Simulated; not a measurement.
# AlBFH₃O₂: a few dozen steps of dynamics

What does AlBFH₃O₂ do in its first 15 fs with a Langevin thermostat, with the temperature set to 700 K?

Program: an electronic-structure code, Gaussian basis. Level of theory: r2SCAN/6-31G*. These are calculated values, not measurements.

## Step 1: The geometry

An earlier PBE0-D4 in a triple-zeta def2 set relaxation fixed the geometry.

SMILES `B[O][Al]([OH])[F]`, 8 atoms, charge 0, spin multiplicity 1.

Atoms are counted from 1 here; the program's logs count them from 0.

Bond lengths: B1–O2 1.335 Å, B1–H6 1.203 Å, B1–H7 1.203 Å, O2–Al3 1.664 Å, Al3–O4 1.677 Å, Al3–F5 1.640 Å, O4–H8 0.955 Å. Angles: O2–B1–H6 119.4°, O2–B1–H7 119.4°, H6–B1–H7 121.2°, B1–O2–Al3 178.9°, O2–Al3–O4 119.3°, O2–Al3–F5 119.0°, O4–Al3–F5 121.7°, Al3–O4–H8 123.4°.

As a file:

```xyz
8
charge 0, multiplicity 1
B    -0.2392    1.9278    0.0394
O    -0.0564    0.6166   -0.1352
Al    0.1468   -1.0233   -0.3335
O     0.2694   -2.0058    1.0204
F     0.2235   -1.6359   -1.8531
H    -1.3581    2.3634    0.1172
H     0.7182    2.6527    0.1144
H     0.3880   -2.9527    0.9745
```

## Step 2: The run

in.yaml

```yaml
crystal:
  periodic: [false, false, false]
  atoms:
    - {symbol: B, position_ang: [-0.239153, 1.927830, 0.039369]}
    - {symbol: O, position_ang: [-0.056447, 0.616609, -0.135170]}
    - {symbol: Al, position_ang: [0.146774, -1.023319, -0.333481]}
    - {symbol: O, position_ang: [0.269388, -2.005761, 1.020448]}
    - {symbol: F, position_ang: [0.223503, -1.635891, -1.853125]}
    - {symbol: H, position_ang: [-1.358132, 2.363445, 0.117182]}
    - {symbol: H, position_ang: [0.718242, 2.652692, 0.114435]}
    - {symbol: H, position_ang: [0.388025, -2.952705, 0.974542]}
basis:
  gaussian: {orbitals: "6-31G*"}
hamiltonian: {xc: {name: r2SCAN}}
md: {timestep: 0.5 fs, n_steps: 30, ensemble: nvt_langevin, temperature: 700, initial_velocities: maxwell_boltzmann, friction: 0.01, seed: 65}
```

Launch:

```bash
$ dft run in.yaml --threads 2 --pin off --events-out ev --progress --plain --max-ram 4352MiB
```

The program printed:

```text
Functional definition: r2SCAN
  name "r2SCAN"
  cite "Furness, Kaplan, Ning, Perdew & Sun, J. Phys. Chem. Lett. 11, 8208 (2020) doi:10.1021/acs.jpclett.0c02405"
  cite "Furness, Kaplan, Ning, Perdew & Sun, J. Phys. Chem. Lett. 11, 9248 (2020) doi:10.1021/acs.jpclett.0c03077"
  parent r2scan
  parameter k0 = 0.174
  parameter k1 = 0.065
  parameter a1 = 4.9479
  exchange = r2scan_x(k0 = k0, k1 = k1, a1 = a1)
  correlation = r2scan_c
879 factors; their error is unknown
mean field evaluation 1: about -14122.7748 eV, gradient 8.1e1 eV
mean field evaluation 2: about -14090.7449 eV, gradient 1.5e2 eV
mean field evaluation 4: about -14133.4582 eV, gradient 1.1e1 eV
mean field evaluation 8: about -14133.6320 eV, gradient 2.6e-1 eV
mean field evaluation 16: about -14133.5872 eV, gradient 2.3e-5 eV
mean field -14133.58720029 eV, -519.3997495210 hartree, gradient 2.3e-5 eV, S^2 0.000000; 0 other end points of the search recorded, 0 dependent functions left out
the calculation of the forces begins
reference -14133.58721490 eV, -519.3997500582 hartree; 23, 23 occupied and 62, 62 virtual orbitals, 879 factors
md step     0: t =     0.00 fs  T =   612.5 K  F+E_penalty+E_count = -14133.58720029 eV  E_kin = 0.633374 eV  (26 SCF iters)
these checks for a lower state are left out or cut short: starts, cluster_reference, orbital_swaps, neighbouring_geometries, increment
879 factors; their error is unknown
mean field -14133.57986554 eV, -519.3994799742 hartree, gradient 2.0e-5 eV, S^2 0.000000; 0 other end points of the search recorded, 0 dependent functions left out
the calculation of the forces begins
reference -14133.57988013 eV, -519.3994805104 hartree; 23, 23 occupied and 62, 62 virtual orbitals, 879 factors
md step     1: t =     0.50 fs  T =   611.7 K  F+E_penalty+E_count = -14133.57986554 eV  E_kin = 0.632575 eV  (30 SCF iters)
these checks for a lower state are left out or cut short: starts, cluster_reference, orbital_swaps, neighbouring_geometries, increment
879 factors; their error is unknown
mean field -14133.55536455 eV, -519.3985795794 hartree, gradient 1.9e-5 eV, S^2 0.000000; 0 other end points of the search recorded, 0 dependent functions left out
the calculation of the forces begins
reference -14133.55537912 eV, -519.3985801147 hartree; 23, 23 occupied and 62, 62 virtual orbitals, 879 factors
md step     2: t =     1.00 fs  T =   595.9 K  F+E_penalty+E_count = -14133.55536455 eV  E_kin = 0.616213 eV  (30 SCF iters)
[... from here on, the SCF cycles and remarks between the steps are left out ...]
md step     3: t =     1.50 fs  T =   557.4 K  F+E_penalty+E_count = -14133.52101880 eV  E_kin = 0.576353 eV  (30 SCF iters)
md step     4: t =     2.00 fs  T =   519.6 K  F+E_penalty+E_count = -14133.48555571 eV  E_kin = 0.537271 eV  (28 SCF iters)
md step     5: t =     2.50 fs  T =   484.9 K  F+E_penalty+E_count = -14133.45863539 eV  E_kin = 0.501455 eV  (29 SCF iters)
md step     6: t =     3.00 fs  T =   439.7 K  F+E_penalty+E_count = -14133.44186209 eV  E_kin = 0.454736 eV  (29 SCF iters)
md step     7: t =     3.50 fs  T =   453.3 K  F+E_penalty+E_count = -14133.43241344 eV  E_kin = 0.468790 eV  (29 SCF iters)
md step     8: t =     4.00 fs  T =   443.8 K  F+E_penalty+E_count = -14133.42603951 eV  E_kin = 0.458947 eV  (29 SCF iters)
md step     9: t =     4.50 fs  T =   420.2 K  F+E_penalty+E_count = -14133.41650865 eV  E_kin = 0.434519 eV  (31 SCF iters)
md step    10: t =     5.00 fs  T =   402.7 K  F+E_penalty+E_count = -14133.40084700 eV  E_kin = 0.416408 eV  (30 SCF iters)
md step    11: t =     5.50 fs  T =   374.2 K  F+E_penalty+E_count = -14133.37916349 eV  E_kin = 0.386937 eV  (30 SCF iters)
md step    12: t =     6.00 fs  T =   367.5 K  F+E_penalty+E_count = -14133.35193228 eV  E_kin = 0.379978 eV  (31 SCF iters)
md step    13: t =     6.50 fs  T =   341.3 K  F+E_penalty+E_count = -14133.32124635 eV  E_kin = 0.352903 eV  (31 SCF iters)
md step    14: t =     7.00 fs  T =   331.1 K  F+E_penalty+E_count = -14133.29314430 eV  E_kin = 0.342364 eV  (30 SCF iters)
md step    15: t =     7.50 fs  T =   316.0 K  F+E_penalty+E_count = -14133.27492567 eV  E_kin = 0.326740 eV  (30 SCF iters)
md step    16: t =     8.00 fs  T =   329.2 K  F+E_penalty+E_count = -14133.26983975 eV  E_kin = 0.340437 eV  (30 SCF iters)
md step    17: t =     8.50 fs  T =   351.4 K  F+E_penalty+E_count = -14133.27340882 eV  E_kin = 0.363422 eV  (28 SCF iters)
md step    18: t =     9.00 fs  T =   396.5 K  F+E_penalty+E_count = -14133.28359609 eV  E_kin = 0.410007 eV  (31 SCF iters)
md step    19: t =     9.50 fs  T =   394.7 K  F+E_penalty+E_count = -14133.29968171 eV  E_kin = 0.408109 eV  (30 SCF iters)
md step    20: t =    10.00 fs  T =   407.2 K  F+E_penalty+E_count = -14133.31944262 eV  E_kin = 0.421049 eV  (30 SCF iters)
md step    21: t =    10.50 fs  T =   411.0 K  F+E_penalty+E_count = -14133.34015813 eV  E_kin = 0.424994 eV  (31 SCF iters)
md step    22: t =    11.00 fs  T =   446.3 K  F+E_penalty+E_count = -14133.35775226 eV  E_kin = 0.461518 eV  (31 SCF iters)
md step    23: t =    11.50 fs  T =   488.6 K  F+E_penalty+E_count = -14133.37069062 eV  E_kin = 0.505288 eV  (31 SCF iters)
md step    24: t =    12.00 fs  T =   498.9 K  F+E_penalty+E_count = -14133.37990084 eV  E_kin = 0.515852 eV  (31 SCF iters)
md step    25: t =    12.50 fs  T =   523.2 K  F+E_penalty+E_count = -14133.38599779 eV  E_kin = 0.541013 eV  (30 SCF iters)
md step    26: t =    13.00 fs  T =   502.0 K  F+E_penalty+E_count = -14133.38949341 eV  E_kin = 0.519061 eV  (30 SCF iters)
md step    27: t =    13.50 fs  T =   524.9 K  F+E_penalty+E_count = -14133.39288332 eV  E_kin = 0.542794 eV  (31 SCF iters)
md step    28: t =    14.00 fs  T =   532.0 K  F+E_penalty+E_count = -14133.39590592 eV  E_kin = 0.550103 eV  (30 SCF iters)
md step    29: t =    14.50 fs  T =   560.7 K  F+E_penalty+E_count = -14133.39834597 eV  E_kin = 0.579845 eV  (30 SCF iters)
these checks for a lower state are left out or cut short: starts, cluster_reference, orbital_swaps, neighbouring_geometries, increment
879 factors; their error is unknown
mean field -14133.39993421 eV, -519.3928676197 hartree, gradient 1.7e-5 eV, S^2 0.000000; 0 other end points of the search recorded, 0 dependent functions left out
the calculation of the forces begins
reference -14133.39994880 eV, -519.3928681560 hartree; 23, 23 occupied and 62, 62 virtual orbitals, 879 factors
879 factors; their error is unknown
mean field evaluation 256: about -14133.3999 eV, gradient 1.6e-1 eV
mean field -14133.39993421 eV, -519.3928676197 hartree, gradient 1.7e-5 eV, S^2 0.000000; 1 other end points of the search recorded, 0 dependent functions left out
the calculation of the forces begins
reference -14133.39994880 eV, -519.3928681560 hartree; 23, 23 occupied and 62, 62 virtual orbitals, 879 factors
md step    30: t =    15.00 fs  T =   568.2 K  F+E_penalty+E_count = -14133.39993421 eV  E_kin = 0.587568 eV  (28 SCF iters)
Total energy: -14133.39994880 eV, -519.3928681560 hartree
Atom 0 at    -0.170423     1.930799    -0.046933 Å, force     0.617633     0.790631    -0.269725 eV/Å
Atom 1 at     0.002110     0.635761    -0.217997 Å, force     0.167945    -1.949711     0.208179 eV/Å
Atom 2 at     0.174058    -1.072180    -0.321109 Å, force    -0.306925     0.822057     1.306510 eV/Å
Atom 3 at     0.159898    -1.994560     1.131698 Å, force    -0.498605     1.921244    -1.175268 eV/Å
Atom 4 at     0.171227    -1.561953    -1.873066 Å, force     0.140959    -0.568457    -0.451601 eV/Å
Atom 5 at    -1.220216     2.427244    -0.213471 Å, force    -0.905581     0.218617     0.051449 eV/Å
Atom 6 at     0.775383     2.639798     0.157683 Å, force     0.239910     0.052446     0.207256 eV/Å
Atom 7 at     0.534629    -2.823617     1.352304 Å, force     0.544664    -1.286827     0.123200 eV/Å
Dipole moment:     0.211122    -0.547355     0.192170 e Å
```

Run time: 84 s. Hardware: 2 threads of Arm Neoverse V1, shared host.

## Step 3: Frames and traces

Every 2 steps, with energies from the start:

```csv
time (fs),T (K),potential (meV),B1–H6 (Å)
0.0,612,0.0,1.203
1.0,596,31.8,1.167
2.0,520,101.6,1.149
3.0,440,145.3,1.155
4.0,444,161.2,1.180
5.0,403,186.4,1.213
6.0,367,235.3,1.246
7.0,331,294.1,1.272
8.0,329,317.4,1.281
9.0,396,303.6,1.273
10.0,407,267.8,1.249
11.0,446,229.4,1.216
12.0,499,207.3,1.182
13.0,502,197.7,1.158
14.0,532,191.3,1.156
15.0,568,187.3,1.173
```

Positions (Å) and forces (eV/Å) at 15.0 fs:

```xyz
8

B    -0.170    1.931   -0.047    0.618    0.791   -0.270
O     0.002    0.636   -0.218    0.168   -1.950    0.208
Al    0.174   -1.072   -0.321   -0.307    0.822    1.307
O     0.160   -1.995    1.132   -0.499    1.921   -1.175
F     0.171   -1.562   -1.873    0.141   -0.568   -0.452
H    -1.220    2.427   -0.213   -0.906    0.219    0.051
H     0.775    2.640    0.158    0.240    0.052    0.207
H     0.535   -2.824    1.352    0.545   -1.287    0.123
```

## Step 4: Results

```
                         quantity                          value
                           length             30 steps of 0.5 fs
temperature, first and last frame                     612, 568 K
         temperature, second half  mean 453 K, from 316 to 568 K
           swing of the potential                        317 meV
                   range of B1–H6               1.149 to 1.281 Å
```

What this shows: From 612 K at the start the temperature swings between 316 and 612 K: with 8 atoms it has no steady value yet; starting near a minimum, about half of the kinetic energy flows into the potential. The first value differs from the one set because the log counts other degrees of freedom than the draw of velocities did. B1–H6 swings most, by 0.13 Å; no bond breaks. A run of 15 fs gives no averages.
